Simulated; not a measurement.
# GeC+ (quartet): PBE0, B3LYP, r2SCANh over a scan of the distance Ge1–C2, cc-pVDZ, part 2 of 3

Gaussian basis; cc-pVDZ, all electrons in the functionals.

### Step 12. PBE0, 6.613 Å

Contents of in.yaml:

```yaml
crystal:
  periodic: [false, false, false]
  atoms:
    - {symbol: Ge, position_ang: [0.000000, 0.000000, 0.000000]}
    - {symbol: C, position_ang: [0.000000, 0.000000, 6.613000]}
basis:
  gaussian: {orbitals: cc-pVDZ}
total_charge: 1
magnetization: {spin_polarized: true, initial_magnetization: 3}
hamiltonian: {xc: {name: PBE0}}
output: {orbitals: {seedname: orbitals}}
```

Started as:

```console
> dft run in.yaml --threads 1 --pin off --events-out ev --progress --plain --max-ram 2393MiB
```

Standard output, cut to the lines that bear on the results:

```text
Functional definition: PBE0
  name "PBE0"
  cite "Adamo & Barone, J. Chem. Phys. 110, 6158 (1999) doi:10.1063/1.478522"
  cite "Perdew, Burke & Ernzerhof, Phys. Rev. Lett. 77, 3865 (1996) doi:10.1103/PhysRevLett.77.3865"
  parent pbe
[...]
462 factors; integrals over basis functions are off by at most 1.9e-4 eV
[...]
mean field -57528.64716865 eV, -2114.1387891304 hartree, gradient 1.0e-5 eV, S^2 3.754938; 11 other end points of the search recorded, 0 dependent functions left out
reference -57528.64719724 eV, -2114.1387901809 hartree; 20, 17 occupied and 21, 24 virtual orbitals, 462 factors
Total energy: -57528.64719724 eV, -2114.1387901809 hartree
```

Run time: 23 s. Hardware: 1 thread of Arm Neoverse V2, shared host.

From the report: ⟨S²⟩ of the determinant 3.755 (pure quartet: 3.75).

From 1.910 Å: +3.160 eV.

### Step 13. B3LYP, 1.543 Å

Contents of in.yaml:

```yaml
crystal:
  periodic: [false, false, false]
  atoms:
    - {symbol: Ge, position_ang: [0.000000, 0.000000, 0.000000]}
    - {symbol: C, position_ang: [0.000000, 0.000000, 1.543000]}
basis:
  gaussian: {orbitals: cc-pVDZ}
total_charge: 1
magnetization: {spin_polarized: true, initial_magnetization: 3}
hamiltonian: {xc: {name: B3LYP}}
```

Launched as before.

Standard output, cut to the lines that bear on the results:

```text
Functional definition: B3LYP
  name "B3LYP"
  cite "Stephens, Devlin, Chabalowski & Frisch, J. Phys. Chem. 98, 11623 (1994) doi:10.1021/j100096a001"
  cite "Becke, Phys. Rev. A 38, 3098 (1988) doi:10.1103/PhysRevA.38.3098"
  cite "Lee, Yang & Parr, Phys. Rev. B 37, 785 (1988) doi:10.1103/PhysRevB.37.785"
  cite "Vosko, Wilk & Nusair, Can. J. Phys. 58, 1200 (1980) doi:10.1139/p80-159"
[...]
462 factors; integrals over basis functions are off by at most 1.0e-3 eV
[...]
mean field -57539.01262330 eV, -2114.5197125629 hartree, gradient 4.8e-6 eV, S^2 3.752383; 0 other end points of the search recorded, 0 dependent functions left out
reference -57539.01279218 eV, -2114.5197187689 hartree; 20, 17 occupied and 21, 24 virtual orbitals, 462 factors
Total energy: -57539.01279218 eV, -2114.5197187689 hartree
```

It took 1.1 s on 1 thread of Arm Neoverse V2, shared host.

From the report: ⟨S²⟩ of the determinant 3.752 (pure quartet: 3.75).

### Step 14. B3LYP, 1.740 Å

Edit in.yaml of step 13 so:

```diff
@@ -4,3 +4,3 @@
     - {symbol: Ge, position_ang: [0.000000, 0.000000, 0.000000]}
-    - {symbol: C, position_ang: [0.000000, 0.000000, 1.543000]}
+    - {symbol: C, position_ang: [0.000000, 0.000000, 1.740000]}
 basis:
```

Launched as before.

Standard output, cut to the lines that bear on the results:

```text
Functional definition: B3LYP
  name "B3LYP"
  cite "Stephens, Devlin, Chabalowski & Frisch, J. Phys. Chem. 98, 11623 (1994) doi:10.1021/j100096a001"
  cite "Becke, Phys. Rev. A 38, 3098 (1988) doi:10.1103/PhysRevA.38.3098"
  cite "Lee, Yang & Parr, Phys. Rev. B 37, 785 (1988) doi:10.1103/PhysRevB.37.785"
  cite "Vosko, Wilk & Nusair, Can. J. Phys. 58, 1200 (1980) doi:10.1139/p80-159"
[...]
462 factors; integrals over basis functions are off by at most 8.2e-4 eV
[...]
mean field -57541.08481629 eV, -2114.5958642507 hartree, gradient 3.0e-6 eV, S^2 3.752067; 0 other end points of the search recorded, 0 dependent functions left out
reference -57541.08498570 eV, -2114.5958704764 hartree; 20, 17 occupied and 21, 24 virtual orbitals, 462 factors
Total energy: -57541.08498570 eV, -2114.5958704764 hartree
```

Wall time 1.1 s (1 thread of Arm Neoverse V2, shared host).

From the report: ⟨S²⟩ of the determinant 3.752 (pure quartet: 3.75).

### Step 15. B3LYP, 1.910 Å

Edit in.yaml of step 14 so:

```diff
@@ -4,3 +4,3 @@
     - {symbol: Ge, position_ang: [0.000000, 0.000000, 0.000000]}
-    - {symbol: C, position_ang: [0.000000, 0.000000, 1.740000]}
+    - {symbol: C, position_ang: [0.000000, 0.000000, 1.910400]}
 basis:
```

Launched as before.

Standard output, cut to the lines that bear on the results:

```text
Functional definition: B3LYP
  name "B3LYP"
  cite "Stephens, Devlin, Chabalowski & Frisch, J. Phys. Chem. 98, 11623 (1994) doi:10.1021/j100096a001"
  cite "Becke, Phys. Rev. A 38, 3098 (1988) doi:10.1103/PhysRevA.38.3098"
  cite "Lee, Yang & Parr, Phys. Rev. B 37, 785 (1988) doi:10.1103/PhysRevB.37.785"
  cite "Vosko, Wilk & Nusair, Can. J. Phys. 58, 1200 (1980) doi:10.1139/p80-159"
[...]
462 factors; integrals over basis functions are off by at most 7.2e-4 eV
[...]
mean field -57541.52317730 eV, -2114.6119737205 hartree, gradient 2.2e-5 eV, S^2 3.751874; 0 other end points of the search recorded, 0 dependent functions left out
reference -57541.52335025 eV, -2114.6119800763 hartree; 20, 17 occupied and 21, 24 virtual orbitals, 462 factors
Total energy: -57541.52335025 eV, -2114.6119800763 hartree
```

It took 1.1 s on 1 thread of Arm Neoverse V2, shared host.

From the report: ⟨S²⟩ of the determinant 3.752 (pure quartet: 3.75).

### Step 16. B3LYP, 2.145 Å

Edit in.yaml of step 15 so:

```diff
@@ -4,3 +4,3 @@
     - {symbol: Ge, position_ang: [0.000000, 0.000000, 0.000000]}
-    - {symbol: C, position_ang: [0.000000, 0.000000, 1.910400]}
+    - {symbol: C, position_ang: [0.000000, 0.000000, 2.145000]}
 basis:
```

Launched as before.

Standard output, cut to the lines that bear on the results:

```text
Functional definition: B3LYP
  name "B3LYP"
  cite "Stephens, Devlin, Chabalowski & Frisch, J. Phys. Chem. 98, 11623 (1994) doi:10.1021/j100096a001"
  cite "Becke, Phys. Rev. A 38, 3098 (1988) doi:10.1103/PhysRevA.38.3098"
  cite "Lee, Yang & Parr, Phys. Rev. B 37, 785 (1988) doi:10.1103/PhysRevB.37.785"
  cite "Vosko, Wilk & Nusair, Can. J. Phys. 58, 1200 (1980) doi:10.1139/p80-159"
[...]
462 factors; integrals over basis functions are off by at most 8.3e-4 eV
[...]
mean field -57541.26795367 eV, -2114.6025944252 hartree, gradient 1.6e-5 eV, S^2 3.751771; 0 other end points of the search recorded, 0 dependent functions left out
reference -57541.26813502 eV, -2114.6026010896 hartree; 20, 17 occupied and 21, 24 virtual orbitals, 462 factors
Total energy: -57541.26813502 eV, -2114.6026010896 hartree
```

Run time: 1.1 s. Hardware: 1 thread of Arm Neoverse V2, shared host.

From the report: ⟨S²⟩ of the determinant 3.752 (pure quartet: 3.75).

From 1.910 Å: +0.255 eV.

### Step 17. B3LYP, 2.340 Å

Edit in.yaml of step 16 so:

```diff
@@ -4,3 +4,3 @@
     - {symbol: Ge, position_ang: [0.000000, 0.000000, 0.000000]}
-    - {symbol: C, position_ang: [0.000000, 0.000000, 2.145000]}
+    - {symbol: C, position_ang: [0.000000, 0.000000, 2.340000]}
 basis:
```

Launched as before.

Standard output, cut to the lines that bear on the results:

```text
Functional definition: B3LYP
  name "B3LYP"
  cite "Stephens, Devlin, Chabalowski & Frisch, J. Phys. Chem. 98, 11623 (1994) doi:10.1021/j100096a001"
  cite "Becke, Phys. Rev. A 38, 3098 (1988) doi:10.1103/PhysRevA.38.3098"
  cite "Lee, Yang & Parr, Phys. Rev. B 37, 785 (1988) doi:10.1103/PhysRevB.37.785"
  cite "Vosko, Wilk & Nusair, Can. J. Phys. 58, 1200 (1980) doi:10.1139/p80-159"
[...]
462 factors; integrals over basis functions are off by at most 9.4e-4 eV
[...]
mean field -57540.78364181 eV, -2114.5847962924 hartree, gradient 1.3e-5 eV, S^2 3.751843; 1 other end points of the search recorded, 0 dependent functions left out
reference -57540.78382852 eV, -2114.5848031541 hartree; 20, 17 occupied and 21, 24 virtual orbitals, 462 factors
Total energy: -57540.78382852 eV, -2114.5848031541 hartree
```

Run time: 1.3 s. Hardware: 1 thread of Arm Neoverse V2, shared host.

From the report: ⟨S²⟩ of the determinant 3.752 (pure quartet: 3.75).

From 1.910 Å: +0.740 eV.

### Step 18. B3LYP, 2.589 Å

Edit in.yaml of step 17 so:

```diff
@@ -4,3 +4,3 @@
     - {symbol: Ge, position_ang: [0.000000, 0.000000, 0.000000]}
-    - {symbol: C, position_ang: [0.000000, 0.000000, 2.340000]}
+    - {symbol: C, position_ang: [0.000000, 0.000000, 2.589000]}
 basis:
```

Launched as before.

Standard output, cut to the lines that bear on the results:

```text
Functional definition: B3LYP
  name "B3LYP"
  cite "Stephens, Devlin, Chabalowski & Frisch, J. Phys. Chem. 98, 11623 (1994) doi:10.1021/j100096a001"
  cite "Becke, Phys. Rev. A 38, 3098 (1988) doi:10.1103/PhysRevA.38.3098"
  cite "Lee, Yang & Parr, Phys. Rev. B 37, 785 (1988) doi:10.1103/PhysRevB.37.785"
  cite "Vosko, Wilk & Nusair, Can. J. Phys. 58, 1200 (1980) doi:10.1139/p80-159"
[...]
462 factors; integrals over basis functions are off by at most 7.5e-4 eV
[...]
mean field -57540.11788856 eV, -2114.5603303119 hartree, gradient 7.2e-6 eV, S^2 3.752045; 2 other end points of the search recorded, 0 dependent functions left out
reference -57540.11807680 eV, -2114.5603372297 hartree; 20, 17 occupied and 21, 24 virtual orbitals, 462 factors
Total energy: -57540.11807680 eV, -2114.5603372297 hartree
```

It took 2.1 s on 1 thread of Arm Neoverse V2, shared host.

From the report: ⟨S²⟩ of the determinant 3.752 (pure quartet: 3.75).

From 1.910 Å: +1.405 eV.

### Step 19. B3LYP, 3.129 Å

Edit in.yaml of step 18 so:

```diff
@@ -4,3 +4,3 @@
     - {symbol: Ge, position_ang: [0.000000, 0.000000, 0.000000]}
-    - {symbol: C, position_ang: [0.000000, 0.000000, 2.589000]}
+    - {symbol: C, position_ang: [0.000000, 0.000000, 3.129000]}
 basis:
```

The command is unchanged.

Standard output, cut to the lines that bear on the results:

```text
Functional definition: B3LYP
  name "B3LYP"
  cite "Stephens, Devlin, Chabalowski & Frisch, J. Phys. Chem. 98, 11623 (1994) doi:10.1021/j100096a001"
  cite "Becke, Phys. Rev. A 38, 3098 (1988) doi:10.1103/PhysRevA.38.3098"
  cite "Lee, Yang & Parr, Phys. Rev. B 37, 785 (1988) doi:10.1103/PhysRevB.37.785"
  cite "Vosko, Wilk & Nusair, Can. J. Phys. 58, 1200 (1980) doi:10.1139/p80-159"
[...]
462 factors; integrals over basis functions are off by at most 3.7e-4 eV
[...]
mean field -57539.20842665 eV, -2114.5269082030 hartree, gradient 3.9e-6 eV, S^2 3.753484; 8 other end points of the search recorded, 0 dependent functions left out
reference -57539.20861314 eV, -2114.5269150564 hartree; 20, 17 occupied and 21, 24 virtual orbitals, 462 factors
Total energy: -57539.20861314 eV, -2114.5269150564 hartree
```

Run time: 5 s. Hardware: 1 thread of Arm Neoverse V2, shared host.

From the report: ⟨S²⟩ of the determinant 3.753 (pure quartet: 3.75).

From 1.910 Å: +2.315 eV.

### Step 20. B3LYP, 3.479 Å

Edit in.yaml of step 19 so:

```diff
@@ -4,3 +4,3 @@
     - {symbol: Ge, position_ang: [0.000000, 0.000000, 0.000000]}
-    - {symbol: C, position_ang: [0.000000, 0.000000, 3.129000]}
+    - {symbol: C, position_ang: [0.000000, 0.000000, 3.479000]}
 basis:
```

Same command.

Standard output, cut to the lines that bear on the results:

```text
Functional definition: B3LYP
  name "B3LYP"
  cite "Stephens, Devlin, Chabalowski & Frisch, J. Phys. Chem. 98, 11623 (1994) doi:10.1021/j100096a001"
  cite "Becke, Phys. Rev. A 38, 3098 (1988) doi:10.1103/PhysRevA.38.3098"
  cite "Lee, Yang & Parr, Phys. Rev. B 37, 785 (1988) doi:10.1103/PhysRevB.37.785"
  cite "Vosko, Wilk & Nusair, Can. J. Phys. 58, 1200 (1980) doi:10.1139/p80-159"
[...]
462 factors; integrals over basis functions are off by at most 4.4e-4 eV
[...]
mean field -57538.98628738 eV, -2114.5187447354 hartree, gradient 4.8e-6 eV, S^2 3.753865; 13 other end points of the search recorded, 0 dependent functions left out
reference -57538.98647499 eV, -2114.5187516301 hartree; 20, 17 occupied and 21, 24 virtual orbitals, 462 factors
Total energy: -57538.98647499 eV, -2114.5187516301 hartree
```

Run time: 10 s. Hardware: 1 thread of Arm Neoverse V2, shared host.

From the report: ⟨S²⟩ of the determinant 3.754 (pure quartet: 3.75).

From 1.910 Å: +2.537 eV.

### Step 21. B3LYP, 4.169 Å

Edit in.yaml of step 20 so:

```diff
@@ -4,3 +4,3 @@
     - {symbol: Ge, position_ang: [0.000000, 0.000000, 0.000000]}
-    - {symbol: C, position_ang: [0.000000, 0.000000, 3.479000]}
+    - {symbol: C, position_ang: [0.000000, 0.000000, 4.169000]}
 basis:
```

Launched as before.

Standard output, cut to the lines that bear on the results:

```text
Functional definition: B3LYP
  name "B3LYP"
  cite "Stephens, Devlin, Chabalowski & Frisch, J. Phys. Chem. 98, 11623 (1994) doi:10.1021/j100096a001"
  cite "Becke, Phys. Rev. A 38, 3098 (1988) doi:10.1103/PhysRevA.38.3098"
  cite "Lee, Yang & Parr, Phys. Rev. B 37, 785 (1988) doi:10.1103/PhysRevB.37.785"
  cite "Vosko, Wilk & Nusair, Can. J. Phys. 58, 1200 (1980) doi:10.1139/p80-159"
[...]
462 factors; integrals over basis functions are off by at most 2.6e-4 eV
[...]
mean field -57538.75718390 eV, -2114.5103253378 hartree, gradient 5.4e-6 eV, S^2 3.753991; 13 other end points of the search recorded, 0 dependent functions left out
reference -57538.75738752 eV, -2114.5103328210 hartree; 20, 17 occupied and 21, 24 virtual orbitals, 462 factors
Total energy: -57538.75738752 eV, -2114.5103328210 hartree
```

Run time: 9.5 s. Hardware: 1 thread of Arm Neoverse V2, shared host.

From the report: ⟨S²⟩ of the determinant 3.754 (pure quartet: 3.75).

From 1.910 Å: +2.766 eV.

### Step 22. B3LYP, 5.137 Å

Edit in.yaml of step 21 so:

```diff
@@ -4,3 +4,3 @@
     - {symbol: Ge, position_ang: [0.000000, 0.000000, 0.000000]}
-    - {symbol: C, position_ang: [0.000000, 0.000000, 4.169000]}
+    - {symbol: C, position_ang: [0.000000, 0.000000, 5.137000]}
 basis:
```

Same command.

Standard output, cut to the lines that bear on the results:

```text
Functional definition: B3LYP
  name "B3LYP"
  cite "Stephens, Devlin, Chabalowski & Frisch, J. Phys. Chem. 98, 11623 (1994) doi:10.1021/j100096a001"
  cite "Becke, Phys. Rev. A 38, 3098 (1988) doi:10.1103/PhysRevA.38.3098"
  cite "Lee, Yang & Parr, Phys. Rev. B 37, 785 (1988) doi:10.1103/PhysRevB.37.785"
  cite "Vosko, Wilk & Nusair, Can. J. Phys. 58, 1200 (1980) doi:10.1139/p80-159"
[...]
462 factors; integrals over basis functions are off by at most 3.6e-4 eV
[...]
mean field -57538.64140299 eV, -2114.5060704680 hartree, gradient 1.1e-6 eV, S^2 3.753992; 13 other end points of the search recorded, 0 dependent functions left out
reference -57538.64161888 eV, -2114.5060784016 hartree; 20, 17 occupied and 21, 24 virtual orbitals, 462 factors
Total energy: -57538.64161888 eV, -2114.5060784016 hartree
```

Run time: 12 s. Hardware: 1 thread of Arm Neoverse V2, shared host.

From the report: ⟨S²⟩ of the determinant 3.754 (pure quartet: 3.75).

From 1.910 Å: +2.882 eV.

### Step 23. B3LYP, 6.613 Å

Edit in.yaml of step 22 so:

```diff
@@ -4,3 +4,3 @@
     - {symbol: Ge, position_ang: [0.000000, 0.000000, 0.000000]}
-    - {symbol: C, position_ang: [0.000000, 0.000000, 5.137000]}
+    - {symbol: C, position_ang: [0.000000, 0.000000, 6.613000]}
 basis:
```

The command is unchanged.

Standard output, cut to the lines that bear on the results:

```text
Functional definition: B3LYP
  name "B3LYP"
  cite "Stephens, Devlin, Chabalowski & Frisch, J. Phys. Chem. 98, 11623 (1994) doi:10.1021/j100096a001"
  cite "Becke, Phys. Rev. A 38, 3098 (1988) doi:10.1103/PhysRevA.38.3098"
  cite "Lee, Yang & Parr, Phys. Rev. B 37, 785 (1988) doi:10.1103/PhysRevB.37.785"
  cite "Vosko, Wilk & Nusair, Can. J. Phys. 58, 1200 (1980) doi:10.1139/p80-159"
[...]
462 factors; integrals over basis functions are off by at most 1.9e-4 eV
[...]
mean field -57538.64205260 eV, -2114.5060943407 hartree, gradient 6.6e-6 eV, S^2 3.753905; 10 other end points of the search recorded, 0 dependent functions left out
reference -57538.64229253 eV, -2114.5061031579 hartree; 20, 17 occupied and 21, 24 virtual orbitals, 462 factors
Total energy: -57538.64229253 eV, -2114.5061031579 hartree
```

It took 33 s on 1 thread of Arm Neoverse V2, shared host.

From the report: ⟨S²⟩ of the determinant 3.754 (pure quartet: 3.75).

From 1.910 Å: +2.881 eV.

(Part 2 of 3 ends here.)
